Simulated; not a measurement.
# TaN: a test of stability by relaxation

The task, for TaN: disturb the structure and relax it again.

Method: DFT PBE, scalar-relativistic, plane waves, PAW.

3 further runs of the same task are left out: 3 set aside as unsound or not needed. Runs told in other sessions of the task aren't counted.

### 1 The system as given

Symmetry: Fm-3m, No. 225, cubic system. The conventional cell has a = 4.417 Å, b = 4.417 Å, c = 4.417 Å, α = 90.00°, β = 90.00°, γ = 90.00°. Around Ta (site symmetry m-3m) lie 6 N at 2.21 Å. N (site symmetry m-3m) is surrounded by 6 Ta at 2.21 Å.

Structure file:

```
Ta N
1.0
     0.00000   -2.20863   -2.20863
    -2.20863    0.00000   -2.20863
     2.20863    2.20863   -4.41727
Ta N
2 2
Cartesian
  0.0000 0.0000 -6.6259
  0.0000 0.0000 -2.2086
  0.0000 0.0000 0.0000
  0.0000 0.0000 -4.4173
```

It is built from the cell relaxed beforehand with the same method (10.77 Å³/atom).

### 2 The undisturbed cell

input.yaml reads:

```yaml
crystal:
  lattice:
    - [0.0, -2.208634778, -2.208634778]
    - [-2.208634778, 0.0, -2.208634778]
    - [2.208634778, 2.208634778, -4.4172695561]
  atoms:
    - { symbol: Ta, position: [0.75, 0.75, 0.75] }
    - { symbol: Ta, position: [0.25, 0.25, 0.25] }
    - { symbol: "N", position: [0.0, 0.0, 0.0] }
    - { symbol: "N", position: [0.5, 0.5, 0.5] }
basis:
  ecutwfc: 420
kpoints:
  mp_grid: { grid: [12, 12, 12] }
hamiltonian:
  xc: pbe
scf:
  occupations: { method: gaussian, width: 0.15 }
output:
  forces: true
  stress: true
  eigenvalues: true
  write_density: true
  write_potential: true
  elf: true
  volumetric_format: npy
```

The run is started by

```sh
$ dft run input.yaml --threads 2 --pin off --max-ram 5120MiB --backend cpu --events-out ev --progress --plain --runs-dir out
```

Standard output, cut to the lines that bear on the results:

```text
Warning: RAYON_NUM_THREADS=2 ignored (pool sized by the plan → 2); use --threads N
[...]
Pseudopotentials: kind: paw
Pseudopotential: Ta, paw, valence charge 13, recommended cutoff 420 eV (normal), Ta.paw
Pseudopotential: N, paw, valence charge 5, recommended cutoff 420 eV (normal), N.paw
Functional definition: PBE
[...]
Crystal: 4 atoms, lattice volume = 43.095 Å³
Basis set: ecut = 420 eV, 821 PW (Γ), exchange–correlation on 48×48×80 points (8 copies of the dense FFT grid, shifted against one another)
Bands: 22, of which v1, the nominal top of the filled ones, is band 18 counted from 1 (17 counted from 0)
Symmetry: 24 space group operations
Space group: Fm-3m (ITA 225), of the structure as read, at distance tolerance 3.5e-5 Å
[...]
SCF converged after 6 iterations
Free energy (F): -20635.845522 eV
[...]
E sigma→0 (E₀):  -20635.835074 eV
Entropy (-TS):   -0.020897 eV (-5.224 meV/atom)
Fermi energy:    21.380668 eV
[...]
--- Forces (eV/Å), atoms counted from 1 ---
  atom   1  Ta    -0.00000000    -0.00000000     0.00000000
  atom   2  Ta    -0.00000000     0.00000000    -0.00000000
  atom   3  N      0.00000000     0.00000000     0.00000000
  atom   4  N      0.00000000     0.00000000     0.00000000
[...]
--- Stress (GPa, compression-positive) ---
       -0.027626      -0.295277       0.295277
       -0.295277      -0.027626       0.295277
        0.295277       0.295277      -0.027626
  P = ⅓ Tr σ = -0.0276 GPa (-0.276 kbar)
--- Band table (eV; the first three rows and the last of 189) ---
[... band rows left out ...]
[...]
```

Wall time 7 s (2 threads of Intel Xeon Platinum 8259CL at 2.50GHz (Skylake/Cascade Lake), shared host); peak memory 0.5 GiB.

Density in a lattice plane of the grid's cell (edges 3.12 and 5.41 Å, at 0.000 of the third edge), which holds N.

Ten even steps from '0' (0.18 e/Å³) to '9' (3.51 e/Å³):
```
99731000000248
55421000000123
12110011211001
00000013553100
00000024776310
00000013676410
00000001344310
00000000111100
00000000000000
00000000000000
00000000000000
00011110000000
00134431000000
00146763100000
00136774200000
00013553100000
11001121100112
53210000001245
98420000001379
99731000001379
```
Columns run along the first of these edges and rows up along the second, over one cell in 14 and 20 even steps from the bottom left corner. Atoms in the plane (fractional): N at (0.00, 0.00).

ELF in the same plane.

Ten even steps from '0' (0.00) to '9' (0.79):
```
45898522236997
99997312222589
99974224542247
56642236886323
23322258998631
22222246888742
22222224566532
22222222233221
22222222111112
22222222222222
22111112222222
21223322222222
22356654222222
22478886422222
21368998522233
53236886322466
97422454224799
99852222137999
47996322258985
02898532358982
```
Columns run along the first of these edges and rows up along the second, over one cell in 14 and 20 even steps from the bottom left corner. Atoms in the plane (fractional): N at (0.00, 0.00).

Both are smooth fields of the valence electrons: close to the nuclei they are not physical.

Outside the cores ELF peaks at 0.80 in the shell around N, 0.7 Å from N.

The cell is repeated 2 times, 4 atoms in all. The reference gives a free energy of -20635.8455 eV, pressure -0.03 GPa, largest force 0.000 eV/Å and gap on the mesh none (metal).

### 3 Changed: basis.precision f64, dispersion d3bjatm, eigensolver.kind davidson

input.yaml, as its differences from that of step 2:

```diff
@@ -12,2 +12,3 @@
   ecutwfc: 420
+  precision: f64
 kpoints:
@@ -16,11 +17,9 @@
   xc: pbe
+  dispersion: d3bjatm
 scf:
   occupations: { method: gaussian, width: 0.15 }
+  eigensolver: { kind: davidson }
 output:
   forces: true
+  eigenvalues: true
   stress: true
-  eigenvalues: true
-  write_density: true
-  write_potential: true
-  elf: true
-  volumetric_format: npy
```

The run is started by

```sh
$ dft run input.yaml --threads 2 --pin off --max-ram 5120MiB --backend cpu --events-out ev --progress --plain --runs-dir out
```

Standard output, cut to the lines that bear on the results:

```text
Warning: RAYON_NUM_THREADS=2 ignored (pool sized by the plan → 2); use --threads N
[...]
[... 4 set-up lines as earlier in the session ...]
[...]
Crystal: 4 atoms, lattice volume = 43.095 Å³
[...]
  atom   1  Ta     0.00000000    -0.00000000     0.00000000
  atom   2  Ta    -0.00000000     0.00000000    -0.00000000
  atom   3  N      0.00000000     0.00000000     0.00000000
  atom   4  N      0.00000000     0.00000000     0.00000000
[...]
--- Stress (GPa, compression-positive) ---
       -5.795574      -0.295267       0.295267
       -0.295267      -5.795574       0.295267
        0.295267       0.295267      -5.795574
  P = ⅓ Tr σ = -5.7956 GPa (-57.956 kbar)
--- Band table (eV; the first three rows and the last of 189) ---
[... band rows left out ...]
[...]
```

Wall time 8.1 s (2 threads of Intel Xeon Platinum 8259CL at 2.50GHz (Skylake/Cascade Lake), shared host); peak memory 0.46 GiB.

```
    run     ending                                     energy change  pressure (GPa)  gap (eV)  force (eV/Å)  cycles   time
 step 2  converged                                                 0             0.0      0.00          0.00       6    7 s
variant  converged  -416.2 meV/atom (offset of the dispersion model)            -5.8      0.00          0.00       6  8.1 s
```

Changing the arithmetic precision, dispersion term and solver moves the energy by -416.2 meV/atom, and the pressure goes from 0.0 to -5.8 GPa. The dispersion term adds attraction between atoms and pulls the pressure down.

### 4 The disturbance

Cell sheared at random, sigma 0.03, atoms nudged by 0.01 Å. Displacements in the unstrained cell, with the mean shift removed:

```
atom  ux (Å)  uy (Å)  uz (Å)
 Ta1  -0.006   0.000   0.013
 Ta2   0.010   0.004  -0.008
  N3   0.021  -0.015  -0.008
  N4  -0.025   0.011   0.002
```

Strain (xx, yy, zz, yz, xz, xy; engineering shear): (0.0426, -0.0257, -0.0169, -0.0332, 0.0559, -0.0257).

### 5 Single point of the disturbed structure

input.yaml reads:

```yaml
crystal:
  lattice:
    - [-0.0332926947, -2.1152749215, -2.1346337845]
    - [-2.3644568434, 0.0650070722, -2.2329335514]
    - [2.1510018725, 2.1967192513, -4.3174192043]
  atoms:
    - { symbol: Ta, position: [0.7478756938, 0.7505255631, 0.7477448984] }
    - { symbol: Ta, position: [0.2504670138, 0.2480369121, 0.2524970007] }
    - { symbol: "N", position: [0.0083915197, -0.0079558555, 0.0015165075] }
    - { symbol: "N", position: [0.4932657727, 0.5093933803, 0.4982415934] }
basis:
  ecutwfc: 420
kpoints:
  mp_grid: { grid: [12, 12, 12] }
hamiltonian:
  xc: pbe
scf:
  occupations: { method: gaussian, width: 0.15 }
output:
  forces: true
  stress: true
  eigenvalues: true
  write_density: true
  write_potential: true
  elf: true
  volumetric_format: npy
```

The run is started by

```sh
$ dft run input.yaml --threads 2 --pin off --max-ram 5120MiB --backend cpu --events-out ev --progress --plain --runs-dir out
```

Standard output, cut to the lines that bear on the results:

```text
Warning: RAYON_NUM_THREADS=2 ignored (pool sized by the plan → 2); use --threads N
[...]
[... 4 set-up lines as earlier in the session ...]
[...]
Crystal: 4 atoms, lattice volume = 42.985 Å³
[...]
  atom   1  Ta    -0.00273550     0.01328211    -0.15077433
  atom   2  Ta    -0.03706099    -0.08269565     0.04104705
  atom   3  N     -0.19266382     0.31768855     0.12756557
  atom   4  N      0.23245925    -0.24827412    -0.01783695
[...]
--- Stress (GPa, compression-positive) ---
      -13.284315       1.142481      -2.269604
        1.142481      16.114147       2.913803
       -2.269604       2.913803      10.770300
  P = ⅓ Tr σ = 4.5334 GPa (45.334 kbar)
--- Band table (eV; the first three rows and the last of 868) ---
[... band rows left out ...]
[...]
```

Wall time 52 s (2 threads of Intel Xeon Platinum 8259CL at 2.50GHz (Skylake/Cascade Lake), shared host); peak memory 1.1 GiB.

Density in a lattice plane of the grid's cell (edges 3.01 and 5.30 Å, at 0.248 of the third edge), which holds Ta.

Ten even steps from '0' (0.17 e/Å³) to '9' (4.44 e/Å³):
```
11000000000111
10000000000011
00000000000000
00000000000000
00000000000000
00000000000000
00000000000000
00000001110000
00000001111000
00000001111100
00100000111100
13443100000000
36887521000001
48999962000001
48988984100001
25899984100000
02578863100000
00123321000000
10000000001111
10000000001111
```
Columns run along the first of these edges and rows up along the second, over one cell in 14 and 20 even steps from the bottom left corner. Atoms in the plane (fractional): Ta at (0.25, 0.25).

ELF in the same plane.

Ten even steps from ' ' (0.11) to '@' (0.76):
```
@@%%**--::......--++##@@@@@@
%%##++--::......::--++##%%%%
**++==::............--==++**
::::::........  ......::::::
............................
  ........::::::::::........
........::--==++++++==--::..
......::--++**%%%%%%##++--::
......::--++##@@@@@@@@##++--
..    ....--**%%@@@@@@%%++::
  ..::::....--**%%@@%%##==..
::**%%##++::..::++****++::  
**%%@@%%%%##==....--==::..::
%%@@++::==##%%++....::....--
%%@@++    ==@@%%--........--
==%%%%++--**@@%%--  ..::....
  ==##@@@@@@@@**..  ::==--..
::..::++####++::  ::++####++
##==......::..  ..==##@@@@%%
@@##==::..    ..--**%%@@@@@@
```
Columns run along the first of these edges and rows up along the second, over one cell in 14 and 20 even steps from the bottom left corner. Atoms in the plane (fractional): Ta at (0.25, 0.25).

Both are smooth fields of the valence electrons: close to the nuclei they are not physical.

Outside the cores ELF peaks at 0.82 in the shell around N, 0.6 Å from N.

(Part 1 of 3 ends here.)
